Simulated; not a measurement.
**C₂H₉N₂Ta: one molecule under many settings**

Aim: run C₂H₉N₂Ta under a spread of inputs, and see what each costs and gives.

Program: an electronic-structure code, Gaussian basis. Level of theory: the settings change from run to run. These are calculated values, not measurements.

## (1) The geometry

The geometry comes from an earlier relaxation with PBE0-D4 in a triple-zeta def2 set; it is a stationary point, not always the lowest conformer. Ta takes a core potential in def2 sets; no spin-orbit term is included.

14 atoms, charge 0, spin multiplicity 1.

Atoms are counted from 1 here; the program's logs count them from 0.

Bond lengths: C1–Ta2 2.174 Å, C1–H6 1.097 Å, C1–H7 1.093 Å, C1–H8 1.098 Å, Ta2–C3 2.174 Å, Ta2–N4 1.764 Å, Ta2–N5 1.979 Å, C3–H9 1.097 Å, C3–H10 1.093 Å, C3–H11 1.098 Å, N4–H12 1.006 Å, N5–H13 1.008 Å, N5–H14 1.012 Å. Angles: Ta2–C1–H6 109.5°, Ta2–C1–H7 113.5°, Ta2–C1–H8 110.9°, H6–C1–H7 107.2°, H6–C1–H8 107.7°, H7–C1–H8 107.9°, C1–Ta2–C3 109.1°, C1–Ta2–N4 108.1°, C1–Ta2–N5 111.7°, C3–Ta2–N4 108.0°, C3–Ta2–N5 111.7°, N4–Ta2–N5 108.0°, Ta2–C3–H9 109.5°, Ta2–C3–H10 113.5°, Ta2–C3–H11 110.9°, H9–C3–H10 107.2°, H9–C3–H11 107.7°, H10–C3–H11 107.9° and more.

Coordinates:

| atom | x (Å) | y (Å) | z (Å) |
| --- | --- | --- | --- |
| C1 | -1.9490 | -0.2441 | -0.3967 |
| Ta2 | 0.1085 | 0.3326 | 0.0049 |
| C3 | 1.0855 | -1.2498 | 1.1312 |
| N4 | 0.0838 | 1.7828 | 1.0097 |
| N5 | 1.0885 | 0.7587 | -1.6611 |
| H6 | -2.4419 | -0.5216 | 0.5434 |
| H7 | -2.5442 | 0.5535 | -0.8498 |
| H8 | -1.9891 | -1.1152 | -1.0643 |
| H9 | 0.4844 | -1.4940 | 2.0160 |
| H10 | 2.0846 | -0.9805 | 1.4844 |
| H11 | 1.1762 | -2.1626 | 0.5273 |
| H12 | 0.0572 | 2.5963 | 1.6004 |
| H13 | 1.5096 | 1.6371 | -1.9208 |
| H14 | 1.2328 | 0.0775 | -2.3960 |

## (2) revPBE0/ANO-RCC-VTZP

Set apart from the defaults: charge +1, multiplicity 2, atoms shaken by 0.08 Å, the search for lower states set to light.

Contents of in.yaml:

```yaml
crystal:
  periodic: [false, false, false]
  atoms:
    - {symbol: C, position_ang: [-1.990661, -0.337033, -0.426642]}
    - {symbol: Ta, position_ang: [0.019864, 0.491303, 0.072635]}
    - {symbol: C, position_ang: [1.187081, -1.277626, 1.064754]}
    - {symbol: N, position_ang: [0.051083, 1.799944, 1.022816]}
    - {symbol: N, position_ang: [1.100092, 0.862871, -1.624289]}
    - {symbol: H, position_ang: [-2.450819, -0.420885, 0.474207]}
    - {symbol: H, position_ang: [-2.507449, 0.533296, -0.928071]}
    - {symbol: H, position_ang: [-1.906064, -1.191326, -1.248118]}
    - {symbol: H, position_ang: [0.333440, -1.552409, 2.041157]}
    - {symbol: H, position_ang: [2.156673, -1.122431, 1.521921]}
    - {symbol: H, position_ang: [1.231882, -2.274079, 0.485904]}
    - {symbol: H, position_ang: [0.014828, 2.582081, 1.685694]}
    - {symbol: H, position_ang: [1.493331, 1.620029, -1.998516]}
    - {symbol: H, position_ang: [1.321169, 0.182754, -2.445445]}
basis:
  gaussian: {orbitals: ANO-RCC-VTZP}
total_charge: 1
magnetization: {spin_polarized: true, initial_magnetization: 1}
hamiltonian: {xc: {name: revPBE0}}
scf: {lower_state_search: light}
output: {forces: true}
```

Started as:

```
dft run in.yaml --threads 4 --pin off --events-out ev --progress --plain --max-ram 11315MiB
```

What it wrote (excerpt; [...] marks lines left out):

```text
Functional definition: revPBE0
  name "revPBE0"
  cite "Zhang & Yang, Phys. Rev. Lett. 80, 890 (1998) doi:10.1103/PhysRevLett.80.890"
  cite "Adamo & Barone, J. Chem. Phys. 110, 6158 (1999) doi:10.1063/1.478522"
  cite "Perdew, Burke & Ernzerhof, Phys. Rev. Lett. 77, 3865 (1996) doi:10.1103/PhysRevLett.77.3865"
[...]
2682 factors; their error is unknown
[...]
mean field -429885.09903870 eV, -15797.9860030865 hartree, gradient 1.8e-5 eV, S^2 0.771314; 4 other end points of the search recorded, 0 dependent functions left out
[...]
reference -429885.09909146 eV, -15797.9860050254 hartree; 54, 53 occupied and 296, 297 virtual orbitals, 2682 factors
Total energy: -429885.09909146 eV, -15797.9860050254 hartree
Relativity: scalar
Atom 0 at    -1.990661    -0.337033    -0.426642 Å, force     0.444725     0.694368    -5.175338 eV/Å
Atom 1 at     0.019864     0.491303     0.072635 Å, force     2.593013    -9.119017    -6.840355 eV/Å
Atom 2 at     1.187081    -1.277626     1.064754 Å, force    -3.122475    -2.050339     2.058942 eV/Å
Atom 3 at     0.051083     1.799944     1.022816 Å, force    -0.230349     7.499664     5.457663 eV/Å
Atom 4 at     1.100092     0.862871    -1.624289 Å, force    -2.312435    -5.015031     0.624203 eV/Å
Atom 5 at    -2.450819    -0.420885     0.474207 Å, force    -1.356047    -1.187619     2.894364 eV/Å
Atom 6 at    -2.507449     0.533296    -0.928071 Å, force     0.647884    -0.553217     0.238009 eV/Å
Atom 7 at    -1.906064    -1.191326    -1.248118 Å, force    -0.039092     1.477260     2.274258 eV/Å
Atom 8 at     0.333440    -1.552409     2.041157 Å, force     2.362114     1.032153    -2.718765 eV/Å
Atom 9 at     2.156673    -1.122431     1.521921 Å, force     0.129284     0.571090     0.041303 eV/Å
Atom 10 at     1.231882    -2.274079     0.485904 Å, force    -0.255300     1.764396     0.333575 eV/Å
Atom 11 at     0.014828     2.582081     1.685694 Å, force     0.160759    -0.324989    -0.444173 eV/Å
Atom 12 at     1.493331     1.620029    -1.998516 Å, force     1.897004     4.500173    -1.028823 eV/Å
Atom 13 at     1.321169     0.182754    -2.445445 Å, force    -0.919085     0.711109     2.285136 eV/Å
Dipole moment:    -0.168273    -0.159434    -0.177034 e Å
```

It took 91 s on 4 threads of Arm Neoverse V2, shared host; peak memory 3.1 GiB.

Largest force 11.691 eV/Å, ⟨S²⟩ 0.771.

## (3) B97/ANO-RCC-VTZP

Options: atoms shaken by 0.08 Å, a grid of angular degree 47, relativity set to none.

Contents of in.yaml:

```yaml
crystal:
  periodic: [false, false, false]
  atoms:
    - {symbol: C, position_ang: [-1.895906, -0.242143, -0.493703]}
    - {symbol: Ta, position_ang: [0.149543, 0.270859, -0.002658]}
    - {symbol: C, position_ang: [1.203787, -1.297412, 1.093876]}
    - {symbol: N, position_ang: [0.039390, 1.711779, 1.085996]}
    - {symbol: N, position_ang: [1.047450, 0.736842, -1.655172]}
    - {symbol: H, position_ang: [-2.245302, -0.627959, 0.586715]}
    - {symbol: H, position_ang: [-2.502440, 0.664072, -0.855715]}
    - {symbol: H, position_ang: [-2.019328, -1.103479, -1.140785]}
    - {symbol: H, position_ang: [0.442924, -1.584698, 1.922371]}
    - {symbol: H, position_ang: [2.213390, -1.072647, 1.461269]}
    - {symbol: H, position_ang: [1.231466, -2.146280, 0.592998]}
    - {symbol: H, position_ang: [-0.040599, 2.506444, 1.594510]}
    - {symbol: H, position_ang: [1.539375, 1.736240, -1.922434]}
    - {symbol: H, position_ang: [1.175359, -0.086036, -2.544880]}
basis:
  gaussian: {orbitals: ANO-RCC-VTZP, final_grid: {core_spheres: 20, valence_spheres: 16, degree: 47}}
hamiltonian: {xc: {name: B97}, pseudopotentials: {relativity: none}}
output: {forces: true}
```

Same command.

What it wrote (excerpt; [...] marks lines left out):

```text
Functional definition: B97
  name "B97"
  cite "Becke, J. Chem. Phys. 107, 8554 (1997) doi:10.1063/1.475007"
[...]
      + integral(e_c_pw_opposite_spin*poly(b97_u_opposite, cos0, cos1, cos2))
2634 factors; their error is unknown
[...]
mean field -362909.80055033 eV, -13336.6891811269 hartree, gradient 3.5e-5 eV, S^2 0.000000; 2 other end points of the search recorded, 0 dependent functions left out
[...]
reference -362909.80062784 eV, -13336.6891839753 hartree; 54, 54 occupied and 296, 296 virtual orbitals, 2634 factors
WARN: the results are in doubt because the basis set is contracted for relativity, which is off
Total energy: -362909.80062784 eV, -13336.6891839753 hartree
Atom 0 at    -1.895906    -0.242143    -0.493703 Å, force    16.681232     7.330167     4.137104 eV/Å
Atom 1 at     0.149543     0.270859    -0.002658 Å, force     0.148394    15.155634     5.858316 eV/Å
[...]
Atom 4 at     1.047450     0.736842    -1.655172 Å, force    -7.973607    -5.049659    13.518558 eV/Å
Atom 5 at    -2.245302    -0.627959     0.586715 Å, force    -2.475130     1.641389    -3.470119 eV/Å
Atom 6 at    -2.502440     0.664072    -0.855715 Å, force     1.273799    -2.633712     0.165838 eV/Å
Atom 7 at    -2.019328    -1.103479    -1.140785 Å, force     1.653195    -0.235516     3.494198 eV/Å
Atom 8 at     0.442924    -1.584698     1.922371 Å, force     4.422441    -0.573802     0.616637 eV/Å
Atom 9 at     2.213390    -1.072647     1.461269 Å, force    -2.055892     1.466941    -1.074032 eV/Å
Atom 10 at     1.231466    -2.146280     0.592998 Å, force    -3.172653    -2.331373    -1.749468 eV/Å
Atom 11 at    -0.040599     2.506444     1.594510 Å, force     0.051350    -8.577050    -0.762855 eV/Å
Atom 12 at     1.539375     1.736240    -1.922434 Å, force    -3.107736    -6.460962     3.129310 eV/Å
Atom 13 at     1.175359    -0.086036    -2.544880 Å, force     0.313859     4.563302     3.807846 eV/Å
Dipole moment:     0.066898    -0.093170    -0.271405 e Å
In doubt: the basis set is contracted for relativity, which is off
```

Wall time 55 s (4 threads of Arm Neoverse V2, shared host); peak memory 2.7 GiB.

Largest force 30.322 eV/Å, dipole 1.42 D. The log holds a warning on this run.

## (4) PBEsol/def2-TZVPD

Options: multiplicity 3, atoms shaken by 0.15 Å, a point charge of 1.00 e beside it, D3(BJ) with three-body dispersion, relativity set to scalar, high accuracy.

Contents of in.yaml:

```yaml
crystal:
  periodic: [false, false, false]
  atoms:
    - {symbol: C, position_ang: [-2.049637, -0.203587, -0.356282]}
    - {symbol: Ta, position_ang: [0.414779, 0.094343, 0.050021]}
    - {symbol: C, position_ang: [1.174225, -1.229248, 1.333259]}
    - {symbol: N, position_ang: [-0.175594, 1.702154, 0.975789]}
    - {symbol: N, position_ang: [1.132762, 1.065978, -1.747629]}
    - {symbol: H, position_ang: [-2.421238, -0.545409, 0.479371]}
    - {symbol: H, position_ang: [-2.669185, 0.363388, -0.731520]}
    - {symbol: H, position_ang: [-1.545246, -1.252584, -0.888266]}
    - {symbol: H, position_ang: [0.604720, -1.673324, 2.059598]}
    - {symbol: H, position_ang: [2.356462, -1.103007, 1.348139]}
    - {symbol: H, position_ang: [1.266884, -1.975621, 0.638628]}
    - {symbol: H, position_ang: [0.346796, 2.595875, 1.591320]}
    - {symbol: H, position_ang: [1.806264, 1.940992, -1.951242]}
    - {symbol: H, position_ang: [1.289517, 0.055005, -2.397636]}
basis:
  gaussian: {orbitals: def2-TZVPD, point_charges: [{charge: 1.00, position_ang: [6.707, -0.088, -0.572]}]}
magnetization: {spin_polarized: true, initial_magnetization: 2}
hamiltonian: {xc: {name: PBEsol}, dispersion: d3bjatm, pseudopotentials: {relativity: scalar}}
accuracy: high
output: {forces: true}
```

Same command.

What it wrote (excerpt; [...] marks lines left out):

```text
Functional definition: PBEsol
  name "PBEsol"
  cite "Perdew et al., Phys. Rev. Lett. 100, 136406 (2008) doi:10.1103/PhysRevLett.100.136406"
  cite "Perdew, Burke & Ernzerhof, Phys. Rev. Lett. 77, 3865 (1996) doi:10.1103/PhysRevLett.77.3865"
  parent pbesol
[...]
4740 factors; integrals over basis functions are off by at most 7.3e-7 eV
[...]
mean field -6720.14879615 eV, -246.9609131781 hartree, gradient 5.2e-8 eV, S^2 2.007195; 10 other end points of the search recorded, 0 dependent functions left out
[...]
reference -6720.14880474 eV, -246.9609134937 hartree; 25, 23 occupied and 247, 249 virtual orbitals, 4740 factors
Total energy: -6720.27832594 eV, -246.9656733102 hartree
Relativity: scalar
Atom 0 at    -2.049637    -0.203587    -0.356282 Å, force    10.381236    -6.438502    -0.379426 eV/Å
[...]
Atom 4 at     1.132762     1.065978    -1.747629 Å, force     1.467823    -2.943014    -0.007296 eV/Å
Atom 5 at    -2.421238    -0.545409     0.479371 Å, force    -1.821657    -1.994968     5.220530 eV/Å
Atom 6 at    -2.669185     0.363388    -0.731520 Å, force    -5.960153     6.198406    -4.969812 eV/Å
Atom 7 at    -1.545246    -1.252584    -0.888266 Å, force    -1.206894     2.820863     0.659394 eV/Å
Atom 8 at     0.604720    -1.673324     2.059598 Å, force    -0.850499    -0.915431     2.960747 eV/Å
Atom 9 at     2.356462    -1.103007     1.348139 Å, force    -1.655203     0.114471     1.362904 eV/Å
Atom 10 at     1.266884    -1.975621     0.638628 Å, force    -0.293452    -2.958093    -2.949788 eV/Å
Atom 11 at     0.346796     2.595875     1.591320 Å, force    -1.806234    -2.955293    -1.937821 eV/Å
Atom 12 at     1.806264     1.940992    -1.951242 Å, force    -1.672041    -2.794121     0.130468 eV/Å
Atom 13 at     1.289517     0.055005    -2.397636 Å, force     0.162095     3.771742     1.363777 eV/Å
Dipole moment:    -0.059993    -0.362647    -0.109627 e Å
```

It took 53 s on 4 threads of Arm Neoverse V2, shared host; peak memory 2.6 GiB.

Largest force 12.222 eV/Å, dipole 1.84 D, ⟨S²⟩ 2.007.

## (5) B2GP-PLYP/def2-SVPD

Set apart from the defaults: unrestricted orbitals, atoms shaken by 0.15 Å, the search for lower states set to full.

Contents of in.yaml:

```yaml
crystal:
  periodic: [false, false, false]
  atoms:
    - {symbol: C, position_ang: [-1.967903, -0.164072, -0.447382]}
    - {symbol: Ta, position_ang: [0.372512, 0.358400, 0.200598]}
    - {symbol: C, position_ang: [1.201843, -1.175080, 1.166904]}
    - {symbol: N, position_ang: [0.424259, 1.713438, 1.081813]}
    - {symbol: N, position_ang: [1.254295, 0.938984, -1.625236]}
    - {symbol: H, position_ang: [-2.659514, -0.469904, 0.470368]}
    - {symbol: H, position_ang: [-2.664582, 0.311004, -0.927624]}
    - {symbol: H, position_ang: [-2.066416, -1.056214, -1.097089]}
    - {symbol: H, position_ang: [0.438836, -1.263711, 1.875368]}
    - {symbol: H, position_ang: [2.030517, -0.859454, 1.439375]}
    - {symbol: H, position_ang: [1.292029, -2.083520, 0.379137]}
    - {symbol: H, position_ang: [0.201919, 2.507999, 1.653855]}
    - {symbol: H, position_ang: [1.520072, 1.727961, -2.013820]}
    - {symbol: H, position_ang: [1.161897, -0.002040, -2.330188]}
basis:
  gaussian: {orbitals: def2-SVPD}
magnetization: {spin_polarized: true, initial_magnetization: 0}
hamiltonian: {xc: {name: B2GP-PLYP}}
scf: {lower_state_search: full}
output: {forces: true}
```

The command is unchanged.

What it wrote (excerpt; [...] marks lines left out):

```text
Functional definition: B2GP-PLYP
  name "B2GP-PLYP"
  cite "Karton, Tarnopolsky, Lamère, Schatz & Martin, J. Phys. Chem. A 112, 12868 (2008) doi:10.1021/jp801805p"
  cite "Becke, Phys. Rev. A 38, 3098 (1988) doi:10.1103/PhysRevA.38.3098"
  cite "Lee, Yang & Parr, Phys. Rev. B 37, 785 (1988) doi:10.1103/PhysRevB.37.785"
[...]
1825 factors; integrals over basis functions are off by at most 1.2e-3 eV
[...]
mean field -6722.94907921 eV, -247.0638216822 hartree, gradient 5.0e-6 eV, S^2 0.000000; 6 other end points of the search recorded, 0 dependent functions left out
4 core orbitals not correlated: weight in the atoms' cores, before any rotation towards them, 1.000 or more for the frozen orbitals, at most 0.000 for the correlated occupied ones
reference -6722.94924383 eV, -247.0638277320 hartree; 20, 20 occupied and 163, 163 virtual orbitals, 1825 factors
[...]
Atom 4 at     1.254295     0.938984    -1.625236 Å, force    -3.045000    -9.639859     2.567638 eV/Å
Atom 5 at    -2.659514    -0.469904     0.470368 Å, force     1.663100     0.279636    -1.134015 eV/Å
Atom 6 at    -2.664582     0.311004    -0.927624 Å, force    -3.751104     4.730463    -3.150067 eV/Å
Atom 7 at    -2.066416    -1.056214    -1.097089 Å, force     0.940192    -0.584328     0.337260 eV/Å
Atom 8 at     0.438836    -1.263711     1.875368 Å, force    -1.151839    -0.886999     1.905509 eV/Å
Atom 9 at     2.030517    -0.859454     1.439375 Å, force     8.572424     2.347186     3.634040 eV/Å
Atom 10 at     1.292029    -2.083520     0.379137 Å, force    -0.330739     1.858835     2.002629 eV/Å
Atom 11 at     0.201919     2.507999     1.653855 Å, force     0.287152     0.515288     0.208956 eV/Å
Atom 12 at     1.520072     1.727961    -2.013820 Å, force     1.793347     4.758943    -2.816802 eV/Å
Atom 13 at     1.161897    -0.002040    -2.330188 Å, force     0.629697     3.923418     2.160728 eV/Å
Dipole moment:     0.222793     0.012828     0.041596 e Å
```

Wall time 40 s (4 threads of Arm Neoverse V2, shared host); peak memory 1.1 GiB.

Largest force 14.402 eV/Å, dipole 1.09 D, ⟨S²⟩ 0.000.

## (6) revPBE/ANO-RCC-VTZP

Options: coordinates scaled by 1.12, D3(BJ) with three-body dispersion.

Contents of in.yaml:

```yaml
crystal:
  periodic: [false, false, false]
  atoms:
    - {symbol: C, position_ang: [-2.182846, -0.273390, -0.444295]}
    - {symbol: Ta, position_ang: [0.121525, 0.372530, 0.005477]}
    - {symbol: C, position_ang: [1.215748, -1.399813, 1.266939]}
    - {symbol: N, position_ang: [0.093834, 1.996775, 1.130894]}
    - {symbol: N, position_ang: [1.219096, 0.849744, -1.860448]}
    - {symbol: H, position_ang: [-2.734896, -0.584174, 0.608616]}
    - {symbol: H, position_ang: [-2.849461, 0.619869, -0.951733]}
    - {symbol: H, position_ang: [-2.227748, -1.249060, -1.191969]}
    - {symbol: H, position_ang: [0.542514, -1.673254, 2.257945]}
    - {symbol: H, position_ang: [2.334771, -1.098113, 1.662550]}
    - {symbol: H, position_ang: [1.317345, -2.422156, 0.590617]}
    - {symbol: H, position_ang: [0.064102, 2.907824, 1.792467]}
    - {symbol: H, position_ang: [1.690701, 1.833560, -2.151292]}
    - {symbol: H, position_ang: [1.380755, 0.086843, -2.683513]}
basis:
  gaussian: {orbitals: ANO-RCC-VTZP}
hamiltonian: {xc: {name: revPBE}, dispersion: d3bjatm}
```

The command is unchanged.

What it wrote:

```text
Functional definition: revPBE
  name "revPBE"
  cite "Zhang & Yang, Phys. Rev. Lett. 80, 890 (1998) doi:10.1103/PhysRevLett.80.890"
  cite "Perdew, Burke & Ernzerhof, Phys. Rev. Lett. 77, 3865 (1996) doi:10.1103/PhysRevLett.77.3865"
  parameter kappa = 1.245
  parameter beta = 0.06672455060314922
  exchange = pbe_x(kappa = kappa, mu = beta*pi^2/3)
  correlation = pbe_c(beta = beta)
2385 factors; their error is unknown
mean field evaluation 1: about -429860.8160 eV, gradient 1.5e2 eV
mean field evaluation 2: about -429455.6760 eV, gradient 4.7e2 eV
mean field evaluation 4: about -429895.5057 eV, gradient 7.0e1 eV
mean field evaluation 8: about -429903.6298 eV, gradient 4.8e0 eV
mean field evaluation 16: about -429903.6362 eV, gradient 1.3e-3 eV
mean field -429903.63618949 eV, -15798.6672308130 hartree, gradient 1.0e-5 eV, S^2 0.000000; 0 other end points of the search recorded, 0 dependent functions left out
reference -429903.63630096 eV, -15798.6672349097 hartree; 54, 54 occupied and 296, 296 virtual orbitals, 2385 factors
Total energy: -429904.22611645 eV, -15798.6889102292 hartree
Relativity: scalar
```

Run time: 12 s. Hardware: 4 threads of Arm Neoverse V2, shared host; peak memory 1.1 GiB.

## (7) BLYP/x2c-TZVPPall

Contents of in.yaml:

```yaml
crystal:
  periodic: [false, false, false]
  atoms:
    - {symbol: C, position_ang: [-1.948970, -0.244099, -0.396692]}
    - {symbol: Ta, position_ang: [0.108505, 0.332616, 0.004891]}
    - {symbol: C, position_ang: [1.085489, -1.249833, 1.131196]}
    - {symbol: N, position_ang: [0.083780, 1.782835, 1.009727]}
    - {symbol: N, position_ang: [1.088479, 0.758700, -1.661114]}
    - {symbol: H, position_ang: [-2.441872, -0.521584, 0.543408]}
    - {symbol: H, position_ang: [-2.544161, 0.553454, -0.849762]}
    - {symbol: H, position_ang: [-1.989061, -1.115232, -1.064258]}
    - {symbol: H, position_ang: [0.484387, -1.493977, 2.016022]}
    - {symbol: H, position_ang: [2.084617, -0.980458, 1.484420]}
    - {symbol: H, position_ang: [1.176201, -2.162639, 0.527337]}
    - {symbol: H, position_ang: [0.057234, 2.596271, 1.600417]}
    - {symbol: H, position_ang: [1.509554, 1.637107, -1.920796]}
    - {symbol: H, position_ang: [1.232817, 0.077539, -2.395994]}
basis:
  gaussian: {orbitals: x2c-TZVPPall}
hamiltonian: {xc: {name: BLYP}}
```

The command is unchanged.

What it wrote:

```text
Functional definition: BLYP
  name "BLYP"
  cite "Becke, Phys. Rev. A 38, 3098 (1988) doi:10.1103/PhysRevA.38.3098"
  cite "Lee, Yang & Parr, Phys. Rev. B 37, 785 (1988) doi:10.1103/PhysRevB.37.785"
  parameter beta = 0.0042
  parameter a = 0.04918
  parameter b = 0.132
  parameter c = 0.2533
  parameter d = 0.349
  exchange = b88_x(beta = beta)
  correlation = lyp_c(a = a, b = b, c = c, d = d)
2023 factors; their error is unknown
mean field evaluation 1: about -429879.5870 eV, gradient 1.6e2 eV
mean field evaluation 2: about -429634.3035 eV, gradient 3.6e2 eV
mean field evaluation 4: about -429919.8282 eV, gradient 4.9e1 eV
mean field evaluation 8: about -429924.3096 eV, gradient 1.7e0 eV
mean field evaluation 16: about -429924.2933 eV, gradient 5.9e-3 eV
mean field -429924.29331630 eV, -15799.4263662215 hartree, gradient 5.3e-5 eV, S^2 0.000000; 0 other end points of the search recorded, 0 dependent functions left out
reference -429924.29377494 eV, -15799.4263830763 hartree; 54, 54 occupied and 293, 293 virtual orbitals, 2023 factors
Total energy: -429924.29377494 eV, -15799.4263830763 hartree
Relativity: scalar
```

Wall time 5.5 s (4 threads of Arm Neoverse V2, shared host); peak memory 0.74 GiB.

[end of part 1 of 2]
